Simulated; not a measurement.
# InGaN₂: slide and opening across a plane, part 2 of 2

How does the energy of InGaN2 (P3m1, No. 156; 8 atoms in the cell) change over two coordinates at once? A grid of runs gives the map.

DFT PBE, scalar-relativistic, plane waves, PAW.

## 10. The run at (0.500, −0.25 Å)

The input, input.yaml:

```yaml
crystal:
  lattice:
    - [-3.396401974, 0.0, 0.0]
    - [-1.698200987, -2.941370391, 0.0]
    - [-1.698200987, 0.0, 10.8721139203]
  atoms:
    - { symbol: In, position: [-0.050499185, 0.0, 0.1009983699] }
    - { symbol: In, position: [-0.306247837, 0.0, 0.612495674] }
    - { symbol: Ga, position: [0.2331166613, 0.6666666667, 0.8671000108] }
    - { symbol: Ga, position: [0.4888653133, 0.6666666667, 0.3556027067] }
    - { symbol: "N", position: [0.3226185348, 0.6666666667, 0.6880962636] }
    - { symbol: "N", position: [0.5783671869, 0.6666666667, 0.1765989595] }
    - { symbol: "N", position: [-0.4609779278, 0.0, 0.9219558557] }
    - { symbol: "N", position: [-0.2052292758, 0.0, 0.4104585516] }
basis:
  ecutwfc: 520.0
kpoints:
  mp_grid: { grid: [11, 11, 3] }
hamiltonian:
  xc: pbe
  pseudopotentials: { kind: paw, paw: { folder: soft_1 } }
scf:
  occupations: { method: gaussian, width: 0.03 }
output:
  forces: true
  stress: true
  eigenvalues: true
```

Run with:

```bash
$ dft run input.yaml --threads 2 --pin off --max-ram 4096MiB --backend cpu --events-out ev --progress --plain --runs-dir out
```

Output (excerpt; [...] marks lines left out):

```text
[...]
SCF converged after 10 iterations
Free energy (F): -20297.700767 eV
[...]
E sigma→0 (E₀):  -20297.700702 eV
Entropy (-TS):   -0.000130 eV (-0.016 meV/atom)
Fermi energy:    9.642336 eV
[...]
--- Forces (eV/Å), atoms counted from 1 ---
  atom   1  In    -0.00001176    -0.46103362     0.71127180
  atom   2  In    -0.00003786     0.00680676    -0.02366250
  atom   3  Ga    -0.00008898     0.70052582    -1.25217366
  atom   4  Ga    -0.00015518     0.07018000     0.02143394
  atom   5  N      0.00011657    -0.05678310     0.03638696
  atom   6  N      0.00025574     0.36039572     0.41505652
  atom   7  N     -0.00014493    -0.64700515     0.02831044
  atom   8  N      0.00006621     0.02689985     0.06341543
[...]
--- Stress (GPa, compression-positive) ---
       -4.027317       0.000464      -0.001553
        0.000464       1.006855       0.560010
       -0.001553       0.560010       5.105517
  P = ⅓ Tr σ = 0.6950 GPa (6.950 kbar)
--- Band table (eV; the first three rows and the last of 182) ---
[...]
```

Wall time 2.2 min (2 threads of Arm Neoverse N1, shared host); peak memory 0.99 GiB.

Energy on the map's scale: 94 meV/Å².

## 11. Variant: dispersion d4, ecutwfc left out

Changes to input.yaml since step 10:

```diff
@@ -14,4 +14,2 @@
     - { symbol: "N", position: [-0.2052292758, 0.0, 0.4104585516] }
-basis:
-  ecutwfc: 520.0
 kpoints:
@@ -21,2 +19,3 @@
   pseudopotentials: { kind: paw, paw: { folder: soft_1 } }
+  dispersion: d4
 scf:
@@ -25,3 +24,3 @@
   forces: true
+  eigenvalues: true
   stress: true
-  eigenvalues: true
```

Run with:

```bash
$ dft run input.yaml --threads 2 --pin off --max-ram 4096MiB --backend cpu --events-out ev --progress --plain --runs-dir out
```

Output (excerpt; [...] marks lines left out):

```text
Warning: crystal.symmetry: narrowed to the stabiliser of the k-point mesh — unitary ops 2 → 1; excluded 1 operation that carries a point of the 11×11×3 mesh (shift [0, 0, 0]) off the mesh (the run samples exactly the mesh kpoints.mp_grid names, as under crystal.symmetry.detect: false, and [...]
Warning: RAYON_NUM_THREADS=2 ignored (pool sized by the plan → 2); use --threads N
[...]
[... 5 set-up lines as earlier in the session ...]
[...]
Crystal: 8 atoms, lattice volume = 108.613 Å³
Basis set: ecut = 420 eV, 2117 PW (Γ), exchange–correlation on 48×48×150 points (8 copies of the dense FFT grid, shifted against one another)
Bands: 44, of which v1, the nominal top of the filled ones, is band 36 counted from 1 (35 counted from 0)
[... 1 set-up line as earlier in the session ...]
[...]
SCF iter  10: F=-20300.423419 eV  HF=-20300.423419 eV  |F-HF|=6.66e-10  |Δ(HF+E_count)|=   5.66e-8  Δρ=4.38e-6  dr2=1.76e-8  ethr=1.10e-10  ⟨swp⟩=4.0  Hψ=27719  notcnv=0
[...]
SCF converged after 10 iterations
Free energy (F): -20300.423419 eV
[...]
E sigma→0 (E₀):  -20300.423353 eV
Entropy (-TS):   -0.000131 eV (-0.016 meV/atom)
Fermi energy:    9.642659 eV
[...]
--- Forces (eV/Å), atoms counted from 1 ---
  atom   1  In    -0.00001215    -0.45888883     0.75317695
  atom   2  In    -0.00003765     0.00681801    -0.00593797
  atom   3  Ga    -0.00008954     0.69839257    -1.26326245
  atom   4  Ga    -0.00015562     0.07008683    -0.00641331
  atom   5  N      0.00011640    -0.05681486     0.03422393
  atom   6  N      0.00025948     0.36363128     0.40999593
  atom   7  N     -0.00014813    -0.65015820     0.00354816
  atom   8  N      0.00006730     0.02692086     0.07470909
[...]
--- Stress (GPa, compression-positive) ---
       -8.187390       0.000445      -0.001566
        0.000445      -3.186297       0.580597
       -0.001566       0.580597       1.062902
  P = ⅓ Tr σ = -3.4369 GPa (-34.369 kbar)
--- Band table (eV; the first three rows and the last of 182) ---
[...]
```

It took 91 s on 2 threads of Arm Neoverse N1, shared host; peak memory 0.81 GiB.

```tsv
run	ending	energy change	pressure (GPa)	gap (eV)	force (eV/Å)	cycles	time
step 10	converged	0	0.7	0.03	1.43	10	2.2 min
variant	converged	-340.3 meV/atom (dispersion and other settings together)	-3.4	0.03	1.44	10	91 s
```

Changing the dispersion term and cutoff moves the energy by -340.3 meV/atom, and the pressure goes from 0.7 to -3.4 GPa. Cost: 91 s against 2.2 min.

## 12. Grid point (0.500, 0.40 Å)

The input, input.yaml:

```yaml
crystal:
  lattice:
    - [-3.396401974, 0.0, 0.0]
    - [-1.698200987, -2.941370391, 0.0]
    - [-1.698200987, 0.0, 11.5221139203]
  atoms:
    - { symbol: In, position: [-0.0476503614, 0.0, 0.0953007227] }
    - { symbol: In, position: [-0.2889713984, 0.0, 0.5779427968] }
    - { symbol: Ga, position: [0.2575746301, 0.6666666667, 0.818184073] }
    - { symbol: Ga, position: [0.4988956672, 0.6666666667, 0.335541999] }
    - { symbol: "N", position: [0.3420274113, 0.6666666667, 0.6492785107] }
    - { symbol: "N", position: [0.5833484483, 0.6666666667, 0.1666364366] }
    - { symbol: "N", position: [-0.4349726605, 0.0, 0.8699453209] }
    - { symbol: "N", position: [-0.1936516234, 0.0, 0.3873032469] }
basis:
  ecutwfc: 520.0
kpoints:
  mp_grid: { grid: [11, 11, 3] }
hamiltonian:
  xc: pbe
  pseudopotentials: { kind: paw, paw: { folder: soft_1 } }
scf:
  occupations: { method: gaussian, width: 0.03 }
output:
  forces: true
  stress: true
  eigenvalues: true
```

Run with:

```bash
$ dft run input.yaml --threads 2 --pin off --max-ram 4096MiB --backend cpu --events-out ev --progress --plain --runs-dir out
```

Output (excerpt; [...] marks lines left out):

```text
[...]
SCF converged after 10 iterations
Free energy (F): -20297.507316 eV
[...]
E sigma→0 (E₀):  -20297.507247 eV
Entropy (-TS):   -0.000136 eV (-0.017 meV/atom)
Fermi energy:    9.059871 eV
[...]
--- Forces (eV/Å), atoms counted from 1 ---
  atom   1  In     0.00002858    -0.10008654    -0.91218577
  atom   2  In    -0.00001411     0.00613689     0.41860849
  atom   3  Ga    -0.00010371     0.18409695     0.85689351
  atom   4  Ga    -0.00008497     0.03309824     0.47543355
  atom   5  N      0.00012880    -0.02669542    -0.50489436
  atom   6  N      0.00013076     0.10073301    -0.40421074
  atom   7  N     -0.00014242    -0.21187785     0.45095236
  atom   8  N      0.00005714     0.01458894    -0.38058488
[...]
--- Stress (GPa, compression-positive) ---
       -3.294057       0.000549      -0.001706
        0.000549      -0.586141       0.479087
       -0.001707       0.479087      -2.820147
  P = ⅓ Tr σ = -2.2334 GPa (-22.334 kbar)
--- Band table (eV; the first three rows and the last of 182) ---
[...]
```

Run time: 2.3 min. Hardware: 2 threads of Arm Neoverse N1, shared host; peak memory 1 GiB.

Energy on the map's scale: 114 meV/Å².

## 13. The run at (0.000, 1.00 Å)

The input, input.yaml:

```yaml
crystal:
  lattice:
    - [-3.396401974, 0.0, 0.0]
    - [-1.698200987, -2.941370391, 0.0]
    - [0.0, 0.0, 12.1221139203]
  atoms:
    - { symbol: In, position: [0.0, 0.0, 0.0905836879] }
    - { symbol: In, position: [0.0, 0.0, 0.5493367566] }
    - { symbol: Ga, position: [0.6666666667, 0.6666666667, 0.7776869743] }
    - { symbol: Ga, position: [0.6666666667, 0.6666666667, 0.3189339056] }
    - { symbol: "N", position: [0.6666666667, 0.6666666667, 0.6171416154] }
    - { symbol: "N", position: [0.6666666667, 0.6666666667, 0.1583885467] }
    - { symbol: "N", position: [0.0, 0.0, 0.8268862311] }
    - { symbol: "N", position: [0.0, 0.0, 0.3681331624] }
basis:
  ecutwfc: 520.0
kpoints:
  mp_grid: { grid: [11, 11, 3] }
hamiltonian:
  xc: pbe
  pseudopotentials: { kind: paw, paw: { folder: soft_1 } }
scf:
  occupations: { method: gaussian, width: 0.03 }
output:
  forces: true
  stress: true
  eigenvalues: true
```

Run with:

```bash
$ dft run input.yaml --threads 2 --pin off --max-ram 4096MiB --backend cpu --events-out ev --progress --plain --runs-dir out
```

Output (excerpt; [...] marks lines left out):

```text
[...]
SCF converged after 11 iterations
Free energy (F): -20297.189098 eV
[...]
E sigma→0 (E₀):  -20297.188862 eV
Entropy (-TS):   -0.000472 eV (-0.059 meV/atom)
Fermi energy:    8.572705 eV
[...]
--- Forces (eV/Å), atoms counted from 1 ---
  atom   1  In    -0.00000000     0.00000000    -1.23308228
  atom   2  In     0.00000000     0.00000000     0.53821327
  atom   3  Ga     0.00000000     0.00000000     1.65976403
  atom   4  Ga     0.00000000     0.00000000     0.59763036
  atom   5  N     -0.00000000     0.00000000    -0.67288206
  atom   6  N     -0.00000000    -0.00000000    -0.54058176
  atom   7  N      0.00000000     0.00000000     0.16013517
  atom   8  N     -0.00000000     0.00000000    -0.50918641
[...]
--- Stress (GPa, compression-positive) ---
       -0.755835      -0.000000       0.000000
       -0.000000      -0.755835      -0.000000
        0.000000       0.000000      -5.256419
  P = ⅓ Tr σ = -2.2560 GPa (-22.560 kbar)
--- Band table (eV; the first three rows and the last of 42) ---
[...]
```

Wall time 39 s (2 threads of Arm Neoverse N1, shared host); peak memory 0.53 GiB.

Energy on the map's scale: 145 meV/Å².

## 14. Grid point (0.500, 1.00 Å)

The input, input.yaml:

```yaml
crystal:
  lattice:
    - [-3.396401974, 0.0, 0.0]
    - [-1.698200987, -2.941370391, 0.0]
    - [-1.698200987, 0.0, 12.1221139203]
  atoms:
    - { symbol: In, position: [-0.0452918439, 0.0, 0.0905836879] }
    - { symbol: In, position: [-0.2746683783, 0.0, 0.5493367566] }
    - { symbol: Ga, position: [0.2778231795, 0.6666666667, 0.7776869743] }
    - { symbol: Ga, position: [0.5071997138, 0.6666666667, 0.3189339056] }
    - { symbol: "N", position: [0.358095859, 0.6666666667, 0.6171416154] }
    - { symbol: "N", position: [0.5874723933, 0.6666666667, 0.1583885467] }
    - { symbol: "N", position: [-0.4134431155, 0.0, 0.8268862311] }
    - { symbol: "N", position: [-0.1840665812, 0.0, 0.3681331624] }
basis:
  ecutwfc: 520.0
kpoints:
  mp_grid: { grid: [11, 11, 3] }
hamiltonian:
  xc: pbe
  pseudopotentials: { kind: paw, paw: { folder: soft_1 } }
scf:
  occupations: { method: gaussian, width: 0.03 }
output:
  forces: true
  stress: true
  eigenvalues: true
```

Run with:

```bash
$ dft run input.yaml --threads 2 --pin off --max-ram 4096MiB --backend cpu --events-out ev --progress --plain --runs-dir out
```

Output (excerpt; [...] marks lines left out):

```text
Warning: crystal.symmetry: narrowed to the stabiliser of the k-point mesh — unitary ops 2 → 1; excluded 1 operation that carries a point of the 11×11×3 mesh (shift [0, 0, 0]) off the mesh (the run samples exactly the mesh kpoints.mp_grid names, as under crystal.symmetry.detect: false, and [...]
Warning: RAYON_NUM_THREADS=2 ignored (pool sized by the plan → 2); use --threads N
[...]
[... 5 set-up lines as earlier in the session ...]
[...]
Crystal: 8 atoms, lattice volume = 121.101 Å³
Basis set: ecut = 520 eV, 3265 PW (Γ), exchange–correlation on 54×54×192 points (8 copies of the dense FFT grid, shifted against one another)
Bands: 44, of which v1, the nominal top of the filled ones, is band 36 counted from 1 (35 counted from 0)
[... 1 set-up line as earlier in the session ...]
[...]
SCF iter  15: F=-20296.866235 eV  HF=-20296.866235 eV  |F-HF|=2.66e-8  |Δ(HF+E_count)|=   6.21e-9  Δρ=2.75e-6  dr2=2.70e-8  ethr=1.39e-10  ⟨swp⟩=10.6  Hψ=33272  notcnv=0
[...]
SCF converged after 15 iterations
Free energy (F): -20296.866235 eV
[...]
E sigma→0 (E₀):  -20296.866067 eV
Entropy (-TS):   -0.000336 eV (-0.042 meV/atom)
Fermi energy:    8.615148 eV
[...]
--- Forces (eV/Å), atoms counted from 1 ---
  atom   1  In     0.00001376    -0.04365103    -0.76180430
  atom   2  In     0.00013522     0.00119553     0.59586440
  atom   3  Ga     0.00031039     0.05391843     1.58757386
  atom   4  Ga     0.00020431     0.01679450     0.70190158
  atom   5  N     -0.00068322    -0.00800859    -0.74278506
  atom   6  N     -0.00011928     0.03857241    -0.60207470
  atom   7  N      0.00033606    -0.06687766    -0.20475954
  atom   8  N     -0.00019719     0.00805380    -0.57392831
[...]
--- Stress (GPa, compression-positive) ---
       -2.172199      -0.000758       0.004715
       -0.000758      -0.832769       0.244581
        0.004715       0.244581      -2.853507
  P = ⅓ Tr σ = -1.9528 GPa (-19.528 kbar)
--- Band table (eV; the first three rows and the last of 182) ---
[...]
```

It took 2.8 min on 2 threads of Arm Neoverse N1, shared host; peak memory 1.1 GiB.

On the map this point reads 178 meV/Å².

## 15. All points together

20 points were computed, 10 more follow by symmetry. Energies in meV/Å², from the perfect crystal:

```tsv
opening across the cut (Å) ↓, slide along a1 + 0 a2 (3.396 Å) →	0/6	1/6	2/6	3/6	4/6	5/6
2.20	247	248	250	251	250	248
1.00	145	153	169	178	169	153
0.40	46	61	94	114	94	61
0.00	0	15	57	84	57	15
−0.25	46	42	67	94	67	42
```

The band gap on the k-mesh (eV) at each point:

| opening across the cut (Å) ↓, slide along a1 + 0 a2 (3.396 Å) → | 0/6 | 1/6 | 2/6 | 3/6 | 4/6 | 5/6 |
| --- | --- | --- | --- | --- | --- | --- |
| 2.20 | 0.00 | 0.00 | 0.00 | 0.00 | 0.00 | 0.00 |
| 1.00 | 0.00 | 0.00 | 0.00 | 0.00 | 0.00 | 0.00 |
| 0.40 | 0.00 | 0.00 | 0.00 | 0.00 | 0.00 | 0.00 |
| 0.00 | 0.22 | 0.20 | 0.09 | 0.02 | 0.09 | 0.20 |
| −0.25 | 0.11 | 0.20 | 0.18 | 0.03 | 0.18 | 0.20 |

Energy (meV/Å²) at eleven even steps along the easiest path on the interpolated surface, from (0.000, 0.00 Å): 0, 5, 21, 45, 70, 84, 73, 49, 24, 7, 0.

## 16. Results

This closing draws on all 2 parts.

| quantity | value |
| --- | --- |
| lowest point | (0.000, 0.00 Å), 0 meV/Å² |
| highest computed point | (0.500, 2.20 Å), 251 meV/Å² above the lowest |
| band gap on the k-mesh (eV) | 0.00 at (0.000, 0.40 Å) to 0.22 at (0.000, 0.00 Å); 0.22 at the lowest point |
| time for all points | 44 min on 2 threads, shared host |
| step 3, run with n_extra_bands 4, scf.algorithm direct_min, lower_state_search standard (against step 2) | 0.0 meV/atom |
| step 7, run with occupations.method tetrahedron_uncorrected, ecutwfc left out, width left out (against step 6) | +2.5 meV/atom |
| step 11, run with dispersion d4, ecutwfc left out (against step 10) | -340.3 meV/atom; the pressure goes from 0.7 to -3.4 GPa |

The lowest computed point is at (0.000, 0.00 Å), which is the perfect crystal itself. The grid shows no well of another kind. The highest computed point, (0.500, 2.20 Å), lies 251 meV/Å² above the lowest. On the interpolated surface the easiest way out of the lowest well to its copy in the next cell or period passes a barrier of about 84 meV/Å². Round the minimum the two coordinates are nearly uncoupled. At the widest opening, 2.2 Å, the energy is 249 meV/Å² on average and varies by 3.7 meV/Å² with the slide; as the faces part it tends to the unrelaxed work of separation. The gap closes in part of the range. A rigid map gives upper bounds: relaxing the other coordinates can only lower a point. The final runs have no spin polarisation, so a magnetic state may lie lower.

Spin-orbit coupling is left out, though the cell holds In; it can move the gap.
